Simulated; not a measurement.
# AlCu3: normal modes, part 4 of 4

The task, for AlCu3: relax the cell and get the zone-centre phonons.

DFT PBEsol, scalar-relativistic, plane waves, PAW. The steps go on from the part before.

## (7) Harmonic modes of this cell

Input file input.yaml:

```yaml
crystal:
  lattice:
    - [4.1756408327, 0.0, 0.0]
    - [0.0, 5.1183211522, 0.0]
    - [0.0, 0.0, 4.4727201824]
  atoms:
    - { symbol: Al, position: [0.0, 0.0, 0.664228416] }
    - { symbol: Al, position: [0.5, 0.5, 0.335771584] }
    - { symbol: Cu, position: [0.0, 0.5, 0.6680840759] }
    - { symbol: Cu, position: [0.5, 0.0, 0.3319159241] }
    - { symbol: Cu, position: [0.0, 0.251018889, 0.1639074279] }
    - { symbol: Cu, position: [0.0, 0.748981111, 0.1639074279] }
    - { symbol: Cu, position: [0.5, 0.248981111, 0.8360925721] }
    - { symbol: Cu, position: [0.5, 0.751018889, 0.8360925721] }
basis:
  ecutwfc: 420
kpoints:
  mp_grid: { grid: [10, 8, 10] }
hamiltonian:
  xc: pbesol
scf:
  occupations: { method: gaussian, width: 0.15 }
output:
  eigenvalues: true
phonons:
  method: fd
  supercell: [1, 1, 1]
  amplitude: 0.02
  eigenvectors: true
  dielectric: false
```

Command:

```sh
dft run input.yaml --threads 2 --pin off --max-ram 5120MiB --backend cpu --events-out ev --progress --plain --runs-dir out
```

Output:

```text
Warning: RAYON_NUM_THREADS=2 ignored (pool sized by the plan → 2); use --threads N
Engine: dft, x86_64-unknown-linux-gnu
Pseudopotentials: kind: paw
Pseudopotential: Al, paw, valence charge 3, recommended cutoff 420 eV (normal), Al.paw
Pseudopotential: Cu, paw, valence charge 19, recommended cutoff 420 eV (normal), Cu.paw
Functional definition: PBEsol
  exchange = pbesol_x
  correlation = pbesol_c
Crystal: 8 atoms, lattice volume = 95.592 Å³
Basis set: ecut = 420 eV, 1859 PW (Γ), exchange–correlation on 60×72×60 points (8 copies of the dense FFT grid, shifted against one another)
Bands: 72, of which v1, the nominal top of the filled ones, is band 60 counted from 1 (59 counted from 0)
Symmetry: 8 space group operations
k-points: 180 of 800
Non-local potential: Al, projectors of the file, l = 0: 2, l = 1: 2, l = 2: 1
Non-local potential: Cu, projectors of the file, l = 0: 3, l = 1: 2, l = 2: 3, l = 3: 1
PAW form: soft (Blöchl's): semilocal exchange-correlation on the pseudo side does not see the compensation charge
PAW frozen core: Al, regenerated for the run's functional, and the local potential with it (the file was generated under x = pbe(κ = 0.804, μ = 0.2195149727645171), c = pbe(β = 0.06672455060314922))
PAW frozen core: Cu, regenerated for the run's functional, and the local potential with it (the file was generated under x = pbe(κ = 0.804, μ = 0.2195149727645171), c = pbe(β = 0.06672455060314922))
PAW one-centre angular grid: Al, 110 points (default); XC on 64 Gauss nodes
PAW one-centre angular grid: Cu, 590 points (default); XC on 64 Gauss nodes
Initial density: superposition of atomic densities (neutral atoms: chi_scale 0, normalization atom), corrected by the library's trained network
Initial wavefunctions: pseudopotential atomic-orbital guess
Functional: x = pbesol(κ = 0.804, μ = 0.12345679012345678), c = pbesol(β = 0.046)
SCF iter   1: F=—  HF=-40583.407717 eV  |F-HF|=—  |Δ(HF+E_count)|=         —  Δρ=1.55e-2  dr2=1.15e-1  ethr=1.77e-3  ⟨swp⟩=5.3  Hψ=47041  notcnv=0  defer=123
preconditioner: auto → Kerker (q_TF=auto, 2.834 Å⁻¹)  [metal: Δε(μ)=0.004 eV  Ē_g=8.842 eV  σ=0.150 eV  W_gap=0.02  n_scr=34 (ndim 8)  ℏωp=32.2 eV  f_vac=0.000  D(μ)=2.56/eV (n_scr^D=18)]
SCF iter   2: F=—  HF=-40583.381637 eV  |F-HF|=—  |Δ(HF+E_count)|=   2.61e-2  Δρ=1.39e-3  dr2=1.41e-3  ethr=9.60e-5  ⟨swp⟩=2.0  Hψ=21779  notcnv=0  defer=302
SCF iter   3: F=—  HF=-40583.380420 eV  |F-HF|=—  |Δ(HF+E_count)|=   1.22e-3  Δρ=1.69e-3  dr2=1.71e-3  ethr=1.18e-6  ⟨swp⟩=2.0  Hψ=21847  notcnv=0  defer=302
SCF iter   4: F=—  HF=-40583.379890 eV  |F-HF|=—  |Δ(HF+E_count)|=   5.29e-4  Δρ=6.03e-4  dr2=2.60e-4  ethr=1.18e-6  ⟨swp⟩=2.8  Hψ=18648  notcnv=0  defer=302
SCF iter   5: F=—  HF=-40583.379820 eV  |F-HF|=—  |Δ(HF+E_count)|=   7.04e-5  Δρ=1.85e-4  dr2=3.76e-5  ethr=2.17e-7  ⟨swp⟩=2.2  Hψ=17552  notcnv=0  defer=302
SCF iter   6: F=—  HF=-40583.379769 eV  |F-HF|=—  |Δ(HF+E_count)|=   5.12e-5  Δρ=1.16e-4  dr2=8.79e-6  ethr=3.13e-8  ⟨swp⟩=2.0  Hψ=18597  notcnv=0  defer=302
SCF iter   7: F=—  HF=-40583.379762 eV  |F-HF|=—  |Δ(HF+E_count)|=   6.69e-6  Δρ=1.71e-5  dr2=3.67e-7  ethr=7.33e-9  ⟨swp⟩=2.0  Hψ=20992  notcnv=0  defer=302
SCF iter   8: F=—  HF=-40583.379762 eV  |F-HF|=—  |Δ(HF+E_count)|=   8.27e-8  Δρ=4.95e-6  dr2=1.87e-8  ethr=3.05e-10  ⟨swp⟩=2.0  Hψ=18587  notcnv=0  defer=302
SCF iter   9: F=-40583.379762 eV  HF=-40583.379762 eV  |F-HF|=5.38e-10  |Δ(HF+E_count)|=   4.59e-9  Δρ=9.83e-7  dr2=8.85e-10  ethr=1.00e-12  ⟨swp⟩=7.3  Hψ=59896  notcnv=0
SCF 1 converged in 9 iterations: F = -40583.379762 eV  dr2 = 8.85e-10
Symmetry: 2 space group operations
k-points: 260 of 800 (time reversal used)
Initial density: handed on by an earlier stage of this run
Initial wavefunctions: those handed on with the density
iter 1 solved again at ethr=4.74e-7 eV; its pass at ethr=3.10e-3 eV (dr2=5.69e-4 eV) is discarded
[... 1 line left out ...]
preconditioner: auto → Kerker (q_TF=auto, 2.834 Å⁻¹)  [metal: Δε(μ)=0.006 eV  Ē_g=8.903 eV  σ=0.150 eV  W_gap=0.02  n_scr=34 (ndim 8)  ℏωp=32.2 eV  f_vac=0.001  D(μ)=2.53/eV (n_scr^D=18)]
[... 8 lines left out ...]
SCF 2 converged in 9 iterations: F = -40583.378238 eV  dr2 = 1.44e-11
k-points: 252 of 800 (time reversal used)
[... 2 lines left out ...]
preconditioner: auto → Kerker (q_TF=auto, 2.834 Å⁻¹)  [metal: Δε(μ)=0.013 eV  Ē_g=8.901 eV  σ=0.150 eV  W_gap=0.05  n_scr=34 (ndim 8)  ℏωp=32.2 eV  f_vac=0.001  D(μ)=2.53/eV (n_scr^D=18)]
[... 9 lines left out ...]
SCF 3 converged in 10 iterations: F = -40583.378345 eV  dr2 = 1.14e-11
[... 2 lines left out ...]
preconditioner: auto → Kerker (q_TF=auto, 2.834 Å⁻¹)  [metal: Δε(μ)=0.004 eV  Ē_g=8.904 eV  σ=0.150 eV  W_gap=0.02  n_scr=34 (ndim 8)  ℏωp=32.2 eV  f_vac=0.001  D(μ)=2.53/eV (n_scr^D=18)]
[... 5 lines left out ...]
SCF 4 converged in 6 iterations: F = -40583.378224 eV  dr2 = 5.68e-11
[... 10 lines left out ...]
SCF 5 converged in 9 iterations: F = -40583.378432 eV  dr2 = 6.42e-11
[... 2 lines left out ...]
preconditioner: auto → Kerker (q_TF=auto, 2.834 Å⁻¹)  [metal: Δε(μ)=0.003 eV  Ē_g=8.903 eV  σ=0.150 eV  W_gap=0.01  n_scr=34 (ndim 8)  ℏωp=32.2 eV  f_vac=0.001  D(μ)=2.53/eV (n_scr^D=18)]
[... 9 lines left out ...]
SCF 6 converged in 10 iterations: F = -40583.378402 eV  dr2 = 1.08e-11
[... 2 lines left out ...]
preconditioner: auto → Kerker (q_TF=auto, 2.834 Å⁻¹)  [metal: Δε(μ)=0.003 eV  Ē_g=8.906 eV  σ=0.150 eV  W_gap=0.01  n_scr=34 (ndim 8)  ℏωp=32.2 eV  f_vac=0.001  D(μ)=2.53/eV (n_scr^D=18)]
[... 7 lines left out ...]
SCF 7 converged in 8 iterations: F = -40583.378429 eV  dr2 = 1.08e-11
[... 2 lines left out ...]
preconditioner: auto → Kerker (q_TF=auto, 2.834 Å⁻¹)  [metal: Δε(μ)=0.002 eV  Ē_g=8.903 eV  σ=0.150 eV  W_gap=0.01  n_scr=34 (ndim 8)  ℏωp=32.2 eV  f_vac=0.001  D(μ)=2.53/eV (n_scr^D=18)]
[... 9 lines left out ...]
SCF 8 converged in 10 iterations: F = -40583.378386 eV  dr2 = 9.33e-12
[... 9 lines left out ...]
SCF 9 converged in 8 iterations: F = -40583.378372 eV  dr2 = 1.39e-11
Symmetry: 1 space group operations
k-points: 404 of 800 (time reversal used)
iter 1 solved again at ethr=1.48e-6 eV; its pass at ethr=3.10e-3 eV (dr2=1.77e-3 eV) is discarded
SCF iter   1: F=—  HF=-40583.379215 eV  |F-HF|=—  |Δ(HF+E_count)|=         —  Δρ=1.80e-3  dr2=1.43e-3  ethr=1.48e-6  ⟨swp⟩=2.2  Hψ=120490  notcnv=0  defer=21
SCF iter   2: F=—  HF=-40583.378705 eV  |F-HF|=—  |Δ(HF+E_count)|=   5.09e-4  Δρ=1.01e-3  dr2=4.98e-4  ethr=1.19e-6  ⟨swp⟩=1.0  Hψ=27216  notcnv=0  defer=21
SCF iter   3: F=—  HF=-40583.378473 eV  |F-HF|=—  |Δ(HF+E_count)|=   2.32e-4  Δρ=2.33e-4  dr2=3.96e-5  ethr=4.15e-7  ⟨swp⟩=2.1  Hψ=48248  notcnv=0  defer=21
SCF iter   4: F=—  HF=-40583.378420 eV  |F-HF|=—  |Δ(HF+E_count)|=   5.30e-5  Δρ=8.20e-5  dr2=7.67e-6  ethr=3.30e-8  ⟨swp⟩=2.0  Hψ=50612  notcnv=0  defer=21
SCF iter   5: F=—  HF=-40583.378424 eV  |F-HF|=—  |Δ(HF+E_count)|=   4.03e-6  Δρ=1.85e-5  dr2=6.29e-7  ethr=6.40e-9  ⟨swp⟩=2.1  Hψ=40598  notcnv=0  defer=21
SCF iter   6: F=—  HF=-40583.378424 eV  |F-HF|=—  |Δ(HF+E_count)|=   1.84e-7  Δρ=4.95e-6  dr2=2.49e-8  ethr=5.24e-10  ⟨swp⟩=2.0  Hψ=41666  notcnv=0  defer=21
SCF iter   7: F=—  HF=-40583.378424 eV  |F-HF|=—  |Δ(HF+E_count)|=   4.74e-9  Δρ=4.89e-6  dr2=1.48e-8  ethr=2.08e-11  ⟨swp⟩=2.0  Hψ=45218  notcnv=0  defer=21
SCF iter   8: F=—  HF=-40583.378424 eV  |F-HF|=—  |Δ(HF+E_count)|=   3.45e-9  Δρ=6.96e-7  dr2=5.73e-10  ethr=1.24e-11  ⟨swp⟩=2.0  Hψ=40220  notcnv=0  defer=21
SCF iter   9: F=—  HF=-40583.378424 eV  |F-HF|=—  |Δ(HF+E_count)|=  7.28e-11  Δρ=3.59e-7  dr2=1.60e-10  ethr=1.00e-12  ⟨swp⟩=4.0  Hψ=100536  notcnv=0
```

It took 9.5 min on 2 threads of Intel Xeon Platinum 8375C at 2.90GHz (Ice Lake), shared host.

Time ran out before the run ended; nothing from it is used below.

## (8) Outcome

What follows sums up all 4 parts. Changes of volume or cell count from the first structure of part 1.

| quantity | value |
| --- | --- |
| relaxed cell | a = 4.176 Å, b = 5.118 Å, c = 4.473 Å, α = 90.00°, β = 90.00°, γ = 90.00° |
| space group (0.01 Å) | Pmmn (No. 59) |
| volume | 11.95 Å³/atom |
| formation energy (elements from runs with the same settings, not shown) | -0.20 eV/atom |
| zone-centre modes of this cell by finite displacements | timeout |
| step 4, run with mp_grid.grid [5, 5, 5] (against step 3) | +3.1 meV/atom; the largest force goes from 0.00 to 0.04 eV/Å |
| step 6, run with lower_state_search light (against step 5) | 0.0 meV/atom |

**Reading.** The relaxed volume is 0.6 % smaller than at the start. This part did not finish, so it gives no result.
